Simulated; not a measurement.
# TiO2 (R3m): SCF with some post-processing in Python

The task is an SCF with some post-processing, for TiO2 (R3m).

All numbers are computed with an electronic-structure code through its Python package. Level of theory: DFT LDA+U, plane waves, PAW.

### 1 Starting point

It takes space group R3m (No. 160, trigonal). The conventional cell has a = 6.022 Å, b = 6.022 Å, c = 14.281 Å, α = 90.00°, β = 90.00°, γ = 120.00°. Around Ti (site symmetry 3m) lie 4 O at 1.82 to 2.00 Å. Around Ti (site symmetry m) lie 6 O at 1.84 to 2.13 Å. O (site symmetry m) is surrounded by 3 Ti at 1.82 to 2.13 Å. O (site symmetry 3m) is surrounded by 4 Ti at 2.00 to 2.11 Å. O (site symmetry 3m) is surrounded by 3 Ti at 1.97 Å. O (site symmetry m) is surrounded by 2 Ti at 1.84 Å.

The script reads tio2.xyz:

```xyz
12
Lattice="3.01077808 1.73827354 4.76036597 -3.01077808 1.73827354 4.76036597 0.0 -3.47654707 4.76036597" Properties=species:S:1:pos:R:3 pbc="T T T"
Ti    0.00000000   -0.00000000    3.46099551
Ti   -1.60112877   -0.92441213    6.48032903
Ti    1.60112877   -0.92441213    6.48032903
Ti   -0.00000000    1.84882426    6.48032903
O    -0.00000000   -1.75483928    7.62126499
O    -1.51973540    0.87741964    7.62126499
O     1.51973540    0.87741964    7.62126499
O     0.00000000   -0.00000000    5.45910676
O     0.00000000   -0.00000000   12.35667711
O    -1.35673187   -0.78330951   10.33191257
O     1.35673187   -0.78330951   10.33191257
O     0.00000000    1.56661902   10.33191257
```

### 2 The script

Input file tio2_survey.py:

```python
'''One SCF of TiO2 and its post-processing.'''

import dft as az
from ase.data import atomic_numbers
import numpy as np
from pymatgen.core import Structure
import spglib


def main() -> None:
    structure = az.Crystal.from_extxyz('tio2.xyz')

    job = (
        structure.calculation()
        .functional(az.Functional.LDA)
        .basis(320)
        .kpoints(4, center='gamma')
        .occupations('fixed')
        .hubbard('Ti', 'd', u_eff=2.0)
        .compute(density_of_states={'energy_step': 0.1}, band_table=True)
    )
    session = job.session()
    planned = session.plan(threads=1)
    done = planned.execute()
    report = done.report

    print('%-22s %14.5f eV' % ('F = E - TS', report['free_energy_ev']))
    print('%-22s %14.5f eV' % ('E', report['internal_energy_ev']))
    print('%-22s %14.5f eV' % ('Harris-Foulkes', report['harris_foulkes_ev']))
    print('%-22s %14.5f eV' % ('Fermi level', report['fermi_energy_ev']))

    final = Structure(done.lattice.cell_ang, [s.symbol for s in done.lattice.sites], [s.position_frac for s in done.lattice.sites])
    distances = np.array([n.nn_distance for shell in final.get_all_neighbors(5.0) for n in shell])
    values, counts = np.unique(distances.round(2), return_counts=True)
    print('distance (A)  neighbours per atom')
    for value, count in list(zip(values, counts))[:14]:
        print(f'{value:10.2f} {count / len(final):10.2f}')

    print('Hubbard energy {:.4f} eV'.format(report['components']['e_hubbard']))
    print(sorted(report['hubbard']))

    dos = done.density_of_states()
    energy = np.asarray(dos.energies_ev) - dos.fermi_ev
    states, count = np.asarray(dos.spin_summed_g_bin_mean_per_ev), np.asarray(dos.spin_summed_integrated)
    g_fermi = float(np.interp(0.0, energy, states))
    print(f'g(E_F) = {g_fermi:.3f} states/eV per cell')
    for low, high in ((-10, -6), (-6, -3), (-3, 0), (0, 3)):
        print(f'states between {low} and {high} eV: {np.interp(high, energy, count) - np.interp(low, energy, count):.3f}')

    table = np.array(report['eigenvalues_ev']) - report['fermi_energy_ev']
    filling = np.array(report['occupations'])
    weights = np.tile(report['kweights'], len(table) // len(report['kweights']))
    print('band   lowest  highest (eV from E_F)  electrons')
    for band in range(table.shape[1]):
        if table[:, band].max() > -12:
            print(f'{band + 1:4d} {table[:, band].min():8.3f} {table[:, band].max():8.3f} {weights @ filling[:, band]:18.4f}')
    print('electrons counted from the table:', round(float(weights @ filling.sum(axis=1)), 5))

    spg_cell = (done.lattice.cell_ang, [s.position_frac for s in done.lattice.sites], [atomic_numbers[s.symbol] for s in done.lattice.sites])
    # the group found depends on the tolerance
    for tolerance in (1e-5, 1e-3, 1e-1):
        print(f'symprec {tolerance:g} A: {spglib.get_spacegroup(spg_cell, symprec=tolerance)}')
    print('operations used by the run:', report['n_symmetry_ops'])


if __name__ == '__main__':
    main()
```

### 3 The calls as engine input

The engine receives this input:

```yaml
crystal:
  lattice:
    - [3.01077808, 1.73827354, 4.76036597]
    - [-3.01077808, 1.73827354, 4.76036597]
    - [0.0, -3.47654707, 4.76036597]
  atoms:
    - { symbol: Ti, position: [0.24234799932700538, 0.24234799932700538, 0.24234800002409934] }
    - { symbol: Ti, position: [0.09923699920525213, 0.6310359984858633, 0.631036000574831] }
    - { symbol: Ti, position: [0.6310359984858633, 0.09923699920525213, 0.631036000574831] }
    - { symbol: Ti, position: [0.6310359992696001, 0.6310359992696001, 0.09923699972674624] }
    - { symbol: O, position: [0.36540599969869864, 0.36540599969869864, 0.8701710002352971] }
    - { symbol: O, position: [0.3654059987928097, 0.8701709996061543, 0.36540600123373035] }
    - { symbol: O, position: [0.8701709996061543, 0.3654059987928097, 0.36540600123373035] }
    - { symbol: O, position: [0.38226099906108535, 0.38226099906108535, 0.3822610001606275] }
    - { symbol: O, position: [0.8652469982367307, 0.8652469982367307, 0.8652470007255421] }
    - { symbol: O, position: [0.4230509990569084, 0.8736759982929863, 0.8736760000482237] }
    - { symbol: O, position: [0.8736759982929863, 0.4230509990569084, 0.8736760000482237] }
    - { symbol: O, position: [0.8736759979672288, 0.8736759979672288, 0.42305100146366065] }
basis:
  ecutwfc: 320.0
kpoints:
  mp_grid:
    grid: [4, 4, 4]
    shift: [0.0, 0.0, 0.0]
hamiltonian:
  xc: lda
  hubbard:
    - { species: Ti, l: d, u_eff: 2.0 }
scf:
  occupations:
    method: fixed
output:
  dos:
    de: 0.1
  eigenvalues: true
```

### 4 The run

On the command line:

```console
> python tio2_survey.py
```

What it wrote:

```text
DeckWarning: basis.ecutwfc = 320 eV is below the records' recommended 420 eV, and the density's cutoff is lower with it unless basis.ecutrho_ratio is high enough to keep the records' density cutoff: compare with a run at a higher cutoff
F = E - TS               -14248.42931 eV
E                        -14248.42931 eV
[...]
Fermi level                   5.88980 eV
distance (A)  neighbours per atom
      1.82       0.50
      1.84       1.00
      1.97       0.50
      2.00       0.17
      2.11       0.50
      2.13       1.00
      2.56       0.50
      2.71       0.50
      2.74       1.00
      2.78       0.50
      2.82       0.50
      2.98       0.50
      3.01       1.00
      3.02       1.00
Hubbard energy 6.8885 eV
['double_counting', 'dudarev_slope', 'lowdin_gram_lambda_min', 'n_bare', 'n_eig', 'n_mat', 'n_scf']
g(E_F) = 1.899 states/eV per cell
states between -10 and -6 eV: 0.000
states between -6 and -3 eV: 19.040
states between -3 and 0 eV: 28.945
states between 0 and 3 eV: 2.845
band   lowest  highest (eV from E_F)  electrons
  25   -4.873   -4.411             2.0000
  26   -4.436   -4.114             2.0000
  27   -4.436   -3.863             2.0000
  28   -3.971   -3.687             2.0000
  29   -3.721   -3.539             2.0000
  30   -3.685   -3.415             2.0000
  31   -3.450   -3.068             2.0000
  32   -3.369   -3.002             2.0000
  33   -3.243   -2.966             2.0000
  34   -3.107   -2.826             2.0000
  35   -2.884   -2.677             2.0000
  36   -2.854   -2.564             2.0000
  37   -2.854   -2.356             2.0000
  38   -2.367   -1.630             2.0000
  39   -2.189   -1.630             2.0000
  40   -2.072   -1.359             2.0000
  41   -1.773   -1.359             2.0000
  42   -1.563   -1.226             2.0000
  43   -1.414   -1.121             2.0000
  44   -1.256   -0.757             2.0000
  45   -1.184   -0.757             2.0000
  46   -1.034   -0.462             2.0000
  47   -0.616   -0.221             2.0000
  48   -0.616    0.000             2.0000
  49    2.576    2.921             0.0000
  50    2.576    3.152             0.0000
  51    3.050    3.308             0.0000
  52    3.313    3.469             0.0000
  53    3.320    3.562             0.0000
  54    3.519    3.804             0.0000
  55    3.599    3.870             0.0000
  56    3.831    3.905             0.0000
  57    3.965    4.114             0.0000
  58    4.076    4.150             0.0000
  59    4.211    4.371             0.0000
  60    4.565    4.836             0.0000
electrons counted from the table: 96.0
symprec 1e-05 A: R3m (160)
symprec 0.001 A: R3m (160)
symprec 0.1 A: R3m (160)
operations used by the run: 6
```

(Warnings from the package without file and line.)

Run time: 13 s. Hardware: 1 thread of Arm Neoverse V1, shared host; peak memory 0.42 GiB.

### 5 Size and end state of the run

From the engine's report, whether the script printed it or not:

```tsv
item	value
SCF cycles in all	14
k-points solved	13
plane waves	1945
bands	60
valence electrons	96
free energy (eV)	-14248.42931
Fermi level (eV)	5.890
lowest empty less highest filled level on the mesh, by band count (eV)	2.576
```

### 6 Density of states

From dos.tsv among the run's results, states per cell in windows of 2 eV from the Fermi level (on a coarse mesh the curve is spiky, and it ends where the bands solved end):

```tsv
from	to	states
-10	-8	0.00
-8	-6	0.00
-6	-4	5.08
-4	-2	23.46
-2	0	19.28
0	2	0.17
2	4	16.00
4	6	8.00
```

### 7 Summary of results

| quantity | value |
| --- | --- |
| states between -6 and -3 eV (as printed) | 19.040 |
| states between -3 and 0 eV (as printed) | 28.945 |
| states between 0 and 3 eV (as printed) | 2.845 |
| electrons counted from the table (as printed) | 96.0 |
| operations used by the run (as printed) | 6 |

**Reading.** The run has a cutoff under the recommended one, so its numbers aren't properties of the system. Reading the output:
- The cutoff lies under the one recommended for these potentials.
- The run is spin-unpolarised.
- U, its shell and the double counting are chosen to explore, and aren't derived for this compound.
- Under fixed occupations the level called the Fermi level is the highest filled one on the SCF mesh; off the mesh a filled band can lie a little above it.
- Only differences from the Fermi energy are physical; the zero of the scale is a convention.
- The crystal has a gap of about 2.58 eV on the mesh; bins of finite width blur the band edges.
- This cell is a computed structure, which may not be the phase found in nature.
- The computed bands are complete only to about 4.6 eV above the Fermi level; beyond that the density of states is undercounted.
